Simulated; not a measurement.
# WNH (triplet): PBE, BLYP, r2SCAN, B97M-V, PBE0, B3LYP over vertical spin and charge gaps, def2-QZVPP

How well do these functionals follow the top wave-function level for WNH (triplet) over vertical spin and charge gaps?

Program: an electronic-structure code, Gaussian basis. Level of theory: def2-QZVPP, all electrons in the functionals. These are calculated values, not measurements.

Plan: PBE, BLYP, r2SCAN, B97M-V, PBE0, B3LYP, at charge 0, triplet; charge 0, singlet; charge 0, quintet; charge 1, doublet; charge 1, quartet.

2 further runs of the same task are left out: 2 set aside as unsound or not needed.

## Step 1: The geometry

The geometry is a PBE0/def2-TZVP stationary point (not a proven minimum). No spin-orbit coupling is included. Elements past krypton take def2 core potentials.

3 atoms, charge 0, spin multiplicity 3.

Atoms are counted from 1 here; the program's logs count them from 0.

Bond lengths: W1–N2 1.692 Å, N2–H3 1.008 Å. Angles: W1–N2–H3 180.0°.

No dispersion term is added; B97M-V holds VV10 nonlocal correlation. B3LYP takes the VWN-RPA correlation.

The geometry shown and the zero of energy belong to the point charge 0, triplet. The yardstick, UCCSD(T), and other wave-function levels (R restricted, U unrestricted, valence and pair active spaces) come from earlier runs.

## Step 2: PBE, charge 0, triplet

The input, in.yaml:

```yaml
crystal:
  periodic: [false, false, false]
  atoms:
    - {symbol: W, position_ang: [0.000000, 0.000000, -1.464300]}
    - {symbol: N, position_ang: [0.000000, 0.000000, 0.228100]}
    - {symbol: H, position_ang: [0.000000, 0.000000, 1.236200]}
basis:
  gaussian: {orbitals: "def2-QZVPP.json"}
magnetization: {spin_polarized: true, initial_magnetization: 2}
hamiltonian: {xc: {name: PBE}}
output: {orbitals: {seedname: orbitals}}
```

Run with:

```bash
> dft run in.yaml --threads 2 --pin off --events-out ev --progress --plain --max-ram 24576MiB --backend cuda --devices 0, --max-vram 18GiB
```

The log of the run, cut to the lines that bear on the results:

```text
Functional definition: PBE
  name "PBE"
  cite "Perdew, Burke & Ernzerhof, Phys. Rev. Lett. 77, 3865 (1996) doi:10.1103/PhysRevLett.77.3865"
  parent pbe
[...]
656 factors; their error is unknown
[...]
mean field -3329.40505418 eV, -122.3533789895 hartree, gradient 3.1e-5 eV, S^2 2.070063; 10 other end points of the search recorded, 0 dependent functions left out
reference -3329.40509191 eV, -122.3533803757 hartree; 12, 10 occupied and 156, 158 virtual orbitals, 656 factors
Total energy: -3329.40509191 eV, -122.3533803757 hartree
```

It took 6.5 s on 1 × H100 (card shared with other runs) with 2 threads of AMD EPYC 7R13, shared host; peak host memory 0.8 GiB.

From the report: ⟨S²⟩ of the determinant 2.070 (pure triplet: 2.00).

## Step 3: PBE, charge 0, singlet

in.yaml, as its differences from that of step 2:

```diff
@@ -8,3 +8,3 @@
   gaussian: {orbitals: "def2-QZVPP.json"}
-magnetization: {spin_polarized: true, initial_magnetization: 2}
+magnetization: {spin_polarized: true, initial_magnetization: 0}
 hamiltonian: {xc: {name: PBE}}
```

Same command.

The log of the run, cut to the lines that bear on the results:

```text
Functional definition: PBE
  name "PBE"
  cite "Perdew, Burke & Ernzerhof, Phys. Rev. Lett. 77, 3865 (1996) doi:10.1103/PhysRevLett.77.3865"
  parent pbe
[...]
656 factors; their error is unknown
[...]
mean field -3329.14939106 eV, -122.3439835430 hartree, gradient 9.4e-6 eV, S^2 1.002187; 13 other end points of the search recorded, 0 dependent functions left out
reference -3329.14942729 eV, -122.3439848743 hartree; 11, 11 occupied and 157, 157 virtual orbitals, 656 factors
Total energy: -3329.14942729 eV, -122.3439848743 hartree
```

Run time: 13 s. Hardware: 1 × H100 (card shared with other runs) with 2 threads of AMD EPYC 7R13, shared host; peak host memory 0.79 GiB.

From the report: ⟨S²⟩ of the determinant 1.002 (pure singlet: 0.00). The determinant is far from a pure spin state, so its energy mixes those of several spin states (harmless only where they are near-degenerate, as at dissociation).

From charge 0, triplet: +5.9 kcal/mol.

## Step 4: PBE, charge 0, quintet

in.yaml, as its differences from that of step 3:

```diff
@@ -8,3 +8,3 @@
   gaussian: {orbitals: "def2-QZVPP.json"}
-magnetization: {spin_polarized: true, initial_magnetization: 0}
+magnetization: {spin_polarized: true, initial_magnetization: 4}
 hamiltonian: {xc: {name: PBE}}
```

The command is unchanged.

The log of the run, cut to the lines that bear on the results:

```text
Functional definition: PBE
  name "PBE"
  cite "Perdew, Burke & Ernzerhof, Phys. Rev. Lett. 77, 3865 (1996) doi:10.1103/PhysRevLett.77.3865"
  parent pbe
[...]
656 factors; their error is unknown
[...]
mean field -3328.55506893 eV, -122.3221426076 hartree, gradient 5.5e-6 eV, S^2 6.024019; 10 other end points of the search recorded, 0 dependent functions left out
reference -3328.55511014 eV, -122.3221441219 hartree; 13, 9 occupied and 155, 159 virtual orbitals, 656 factors
Total energy: -3328.55511014 eV, -122.3221441219 hartree
```

Wall time 7.5 s (1 × H100 (card shared with other runs) with 2 threads of AMD EPYC 7R13, shared host); peak host memory 0.8 GiB.

From the report: ⟨S²⟩ of the determinant 6.024 (pure quintet: 6.00).

From charge 0, triplet: +19.6 kcal/mol.

## Step 5: PBE, charge 1, doublet

in.yaml, as its differences from that of step 4:

```diff
@@ -8,3 +8,4 @@
   gaussian: {orbitals: "def2-QZVPP.json"}
-magnetization: {spin_polarized: true, initial_magnetization: 4}
+total_charge: 1
+magnetization: {spin_polarized: true, initial_magnetization: 1}
 hamiltonian: {xc: {name: PBE}}
```

The command is unchanged.

The log of the run, cut to the lines that bear on the results:

```text
Functional definition: PBE
  name "PBE"
  cite "Perdew, Burke & Ernzerhof, Phys. Rev. Lett. 77, 3865 (1996) doi:10.1103/PhysRevLett.77.3865"
  parent pbe
[...]
656 factors; their error is unknown
[...]
mean field -3321.89575272 eV, -122.0774172506 hartree, gradient 1.6e-5 eV, S^2 1.698372; 8 other end points of the search recorded, 0 dependent functions left out
reference -3321.89578720 eV, -122.0774185179 hartree; 11, 10 occupied and 157, 158 virtual orbitals, 656 factors
Total energy: -3321.89578720 eV, -122.0774185179 hartree
```

Run time: 6.5 s. Hardware: 1 × H100 (card shared with other runs) with 2 threads of AMD EPYC 7R13, shared host; peak host memory 0.8 GiB.

From the report: ⟨S²⟩ of the determinant 1.698 (pure doublet: 0.75). The determinant is far from a pure spin state, so its energy mixes those of several spin states (harmless only where they are near-degenerate, as at dissociation).

From charge 0, triplet: +173.2 kcal/mol.

## Step 6: PBE, charge 1, quartet

in.yaml, as its differences from that of step 5:

```diff
@@ -9,3 +9,3 @@
 total_charge: 1
-magnetization: {spin_polarized: true, initial_magnetization: 1}
+magnetization: {spin_polarized: true, initial_magnetization: 3}
 hamiltonian: {xc: {name: PBE}}
```

Same command.

The log of the run, cut to the lines that bear on the results:

```text
Functional definition: PBE
  name "PBE"
  cite "Perdew, Burke & Ernzerhof, Phys. Rev. Lett. 77, 3865 (1996) doi:10.1103/PhysRevLett.77.3865"
  parent pbe
[...]
656 factors; their error is unknown
[...]
mean field -3322.50385178 eV, -122.0997644790 hartree, gradient 2.5e-5 eV, S^2 3.796703; 0 other end points of the search recorded, 0 dependent functions left out
reference -3322.50389056 eV, -122.0997659042 hartree; 12, 9 occupied and 156, 159 virtual orbitals, 656 factors
Total energy: -3322.50389056 eV, -122.0997659042 hartree
```

It took 11 s on 1 × H100 (card shared with other runs) with 2 threads of AMD EPYC 7R13, shared host; peak host memory 0.78 GiB.

From the report: ⟨S²⟩ of the determinant 3.797 (pure quartet: 3.75).

From charge 0, triplet: +159.1 kcal/mol.

## Step 7: BLYP, charge 0, triplet

The input, in.yaml:

```yaml
crystal:
  periodic: [false, false, false]
  atoms:
    - {symbol: W, position_ang: [0.000000, 0.000000, -1.464300]}
    - {symbol: N, position_ang: [0.000000, 0.000000, 0.228100]}
    - {symbol: H, position_ang: [0.000000, 0.000000, 1.236200]}
basis:
  gaussian: {orbitals: "def2-QZVPP.json"}
magnetization: {spin_polarized: true, initial_magnetization: 2}
hamiltonian: {xc: {name: BLYP}}
```

Launched as before.

The log of the run, cut to the lines that bear on the results:

```text
Functional definition: BLYP
  name "BLYP"
  cite "Becke, Phys. Rev. A 38, 3098 (1988) doi:10.1103/PhysRevA.38.3098"
  cite "Lee, Yang & Parr, Phys. Rev. B 37, 785 (1988) doi:10.1103/PhysRevB.37.785"
[...]
656 factors; their error is unknown
[...]
mean field -3329.60258286 eV, -122.3606380343 hartree, gradient 3.7e-5 eV, S^2 2.047647; 11 other end points of the search recorded, 0 dependent functions left out
reference -3329.60282933 eV, -122.3606470921 hartree; 12, 10 occupied and 156, 158 virtual orbitals, 656 factors
Total energy: -3329.60282933 eV, -122.3606470921 hartree
```

Run time: 10 s. Hardware: 1 × H100 (card shared with other runs) with 2 threads of AMD EPYC 7R13, shared host; peak host memory 0.81 GiB.

From the report: ⟨S²⟩ of the determinant 2.048 (pure triplet: 2.00).

## Step 8: BLYP, charge 0, singlet

in.yaml, as its differences from that of step 7:

```diff
@@ -8,3 +8,3 @@
   gaussian: {orbitals: "def2-QZVPP.json"}
-magnetization: {spin_polarized: true, initial_magnetization: 2}
+magnetization: {spin_polarized: true, initial_magnetization: 0}
 hamiltonian: {xc: {name: BLYP}}
```

Same command.

The log of the run, cut to the lines that bear on the results:

```text
Functional definition: BLYP
  name "BLYP"
  cite "Becke, Phys. Rev. A 38, 3098 (1988) doi:10.1103/PhysRevA.38.3098"
  cite "Lee, Yang & Parr, Phys. Rev. B 37, 785 (1988) doi:10.1103/PhysRevB.37.785"
[...]
656 factors; their error is unknown
[...]
mean field -3329.39718431 eV, -122.3530897769 hartree, gradient 2.7e-5 eV, S^2 1.001754; 10 other end points of the search recorded, 0 dependent functions left out
reference -3329.39742949 eV, -122.3530987871 hartree; 11, 11 occupied and 157, 157 virtual orbitals, 656 factors
Total energy: -3329.39742949 eV, -122.3530987871 hartree
```

Wall time 13 s (1 × H100 (card shared with other runs) with 2 threads of AMD EPYC 7R13, shared host); peak host memory 0.81 GiB.

From the report: ⟨S²⟩ of the determinant 1.002 (pure singlet: 0.00). The determinant is far from a pure spin state, so its energy mixes those of several spin states (harmless only where they are near-degenerate, as at dissociation).

From charge 0, triplet: +4.7 kcal/mol.

## Step 9: BLYP, charge 0, quintet

in.yaml, as its differences from that of step 8:

```diff
@@ -8,3 +8,3 @@
   gaussian: {orbitals: "def2-QZVPP.json"}
-magnetization: {spin_polarized: true, initial_magnetization: 0}
+magnetization: {spin_polarized: true, initial_magnetization: 4}
 hamiltonian: {xc: {name: BLYP}}
```

Launched as before.

The log of the run, cut to the lines that bear on the results:

```text
Functional definition: BLYP
  name "BLYP"
  cite "Becke, Phys. Rev. A 38, 3098 (1988) doi:10.1103/PhysRevA.38.3098"
  cite "Lee, Yang & Parr, Phys. Rev. B 37, 785 (1988) doi:10.1103/PhysRevB.37.785"
[...]
656 factors; their error is unknown
[...]
mean field -3328.41089885 eV, -122.3168444547 hartree, gradient 7.2e-6 eV, S^2 6.014085; 10 other end points of the search recorded, 0 dependent functions left out
reference -3328.41115315 eV, -122.3168538002 hartree; 13, 9 occupied and 155, 159 virtual orbitals, 656 factors
Total energy: -3328.41115315 eV, -122.3168538002 hartree
```

Wall time 11 s (1 × H100 (card shared with other runs) with 2 threads of AMD EPYC 7R13, shared host); peak host memory 0.8 GiB.

From the report: ⟨S²⟩ of the determinant 6.014 (pure quintet: 6.00).

From charge 0, triplet: +27.5 kcal/mol.

## Step 10: BLYP, charge 1, doublet

in.yaml, as its differences from that of step 9:

```diff
@@ -8,3 +8,4 @@
   gaussian: {orbitals: "def2-QZVPP.json"}
-magnetization: {spin_polarized: true, initial_magnetization: 4}
+total_charge: 1
+magnetization: {spin_polarized: true, initial_magnetization: 1}
 hamiltonian: {xc: {name: BLYP}}
```

Launched as before.

The log of the run, cut to the lines that bear on the results:

```text
Functional definition: BLYP
  name "BLYP"
  cite "Becke, Phys. Rev. A 38, 3098 (1988) doi:10.1103/PhysRevA.38.3098"
  cite "Lee, Yang & Parr, Phys. Rev. B 37, 785 (1988) doi:10.1103/PhysRevB.37.785"
[...]
656 factors; their error is unknown
[...]
mean field -3322.10845247 eV, -122.0852338223 hartree, gradient 5.7e-6 eV, S^2 1.668347; 10 other end points of the search recorded, 0 dependent functions left out
reference -3322.10870135 eV, -122.0852429684 hartree; 11, 10 occupied and 157, 158 virtual orbitals, 656 factors
Total energy: -3322.10870135 eV, -122.0852429684 hartree
```

Run time: 16 s. Hardware: 1 × H100 (card shared with other runs) with 2 threads of AMD EPYC 7R13, shared host; peak host memory 0.8 GiB.

From the report: ⟨S²⟩ of the determinant 1.668 (pure doublet: 0.75). The determinant is far from a pure spin state, so its energy mixes those of several spin states (harmless only where they are near-degenerate, as at dissociation).

From charge 0, triplet: +172.8 kcal/mol.

## Step 11: BLYP, charge 1, quartet

in.yaml, as its differences from that of step 10:

```diff
@@ -9,3 +9,3 @@
 total_charge: 1
-magnetization: {spin_polarized: true, initial_magnetization: 1}
+magnetization: {spin_polarized: true, initial_magnetization: 3}
 hamiltonian: {xc: {name: BLYP}}
```

Same command.

The log of the run, cut to the lines that bear on the results:

```text
Functional definition: BLYP
  name "BLYP"
  cite "Becke, Phys. Rev. A 38, 3098 (1988) doi:10.1103/PhysRevA.38.3098"
  cite "Lee, Yang & Parr, Phys. Rev. B 37, 785 (1988) doi:10.1103/PhysRevB.37.785"
[...]
656 factors; their error is unknown
[...]
mean field -3322.53555641 eV, -122.1009296026 hartree, gradient 2.5e-5 eV, S^2 3.779558; 0 other end points of the search recorded, 0 dependent functions left out
reference -3322.53580767 eV, -122.1009388360 hartree; 12, 9 occupied and 156, 159 virtual orbitals, 656 factors
Total energy: -3322.53580767 eV, -122.1009388360 hartree
```

Run time: 10 s. Hardware: 1 × H100 (card shared with other runs) with 2 threads of AMD EPYC 7R13, shared host; peak host memory 0.78 GiB.

From the report: ⟨S²⟩ of the determinant 3.780 (pure quartet: 3.75).

From charge 0, triplet: +163.0 kcal/mol.

## Step 12: r2SCAN, charge 0, triplet

in.yaml, as its differences from that of step 11:

```diff
@@ -8,4 +8,3 @@
   gaussian: {orbitals: "def2-QZVPP.json"}
-total_charge: 1
-magnetization: {spin_polarized: true, initial_magnetization: 3}
-hamiltonian: {xc: {name: BLYP}}
+magnetization: {spin_polarized: true, initial_magnetization: 2}
+hamiltonian: {xc: {name: r2SCAN}}
```

Launched as before.

The log of the run, cut to the lines that bear on the results:

```text
Functional definition: r2SCAN
  name "r2SCAN"
  cite "Furness, Kaplan, Ning, Perdew & Sun, J. Phys. Chem. Lett. 11, 8208 (2020) doi:10.1021/acs.jpclett.0c02405"
  cite "Furness, Kaplan, Ning, Perdew & Sun, J. Phys. Chem. Lett. 11, 9248 (2020) doi:10.1021/acs.jpclett.0c03077"
  parent r2scan
[...]
656 factors; their error is unknown
[...]
mean field -3329.97125625 eV, -122.3741865316 hartree, gradient 3.4e-6 eV, S^2 2.239960; 4 other end points of the search recorded, 0 dependent functions left out
reference -3329.97127913 eV, -122.3741873724 hartree; 12, 10 occupied and 156, 158 virtual orbitals, 656 factors
Total energy: -3329.97127913 eV, -122.3741873724 hartree
```

Run time: 6.5 s. Hardware: 1 × H100 (card shared with other runs) with 2 threads of AMD EPYC 7R13, shared host; peak host memory 0.83 GiB.

From the report: ⟨S²⟩ of the determinant 2.240 (pure triplet: 2.00).

## Step 13: r2SCAN, charge 0, singlet

in.yaml, as its differences from that of step 12:

```diff
@@ -8,3 +8,3 @@
   gaussian: {orbitals: "def2-QZVPP.json"}
-magnetization: {spin_polarized: true, initial_magnetization: 2}
+magnetization: {spin_polarized: true, initial_magnetization: 0}
 hamiltonian: {xc: {name: r2SCAN}}
```

Launched as before.

The log of the run, cut to the lines that bear on the results:

```text
Functional definition: r2SCAN
  name "r2SCAN"
  cite "Furness, Kaplan, Ning, Perdew & Sun, J. Phys. Chem. Lett. 11, 8208 (2020) doi:10.1021/acs.jpclett.0c02405"
  cite "Furness, Kaplan, Ning, Perdew & Sun, J. Phys. Chem. Lett. 11, 9248 (2020) doi:10.1021/acs.jpclett.0c03077"
  parent r2scan
[...]
656 factors; their error is unknown
[...]
mean field -3329.90290872 eV, -122.3716748063 hartree, gradient 8.5e-6 eV, S^2 1.005147; 14 other end points of the search recorded, 0 dependent functions left out
reference -3329.90292982 eV, -122.3716755816 hartree; 11, 11 occupied and 157, 157 virtual orbitals, 656 factors
Total energy: -3329.90292982 eV, -122.3716755816 hartree
```

Run time: 14 s. Hardware: 1 × H100 (card shared with other runs) with 2 threads of AMD EPYC 7R13, shared host; peak host memory 0.86 GiB.

From the report: ⟨S²⟩ of the determinant 1.005 (pure singlet: 0.00). The determinant is far from a pure spin state, so its energy mixes those of several spin states (harmless only where they are near-degenerate, as at dissociation).

From charge 0, triplet: +1.6 kcal/mol.

(Part 1 of 3 ends here.)
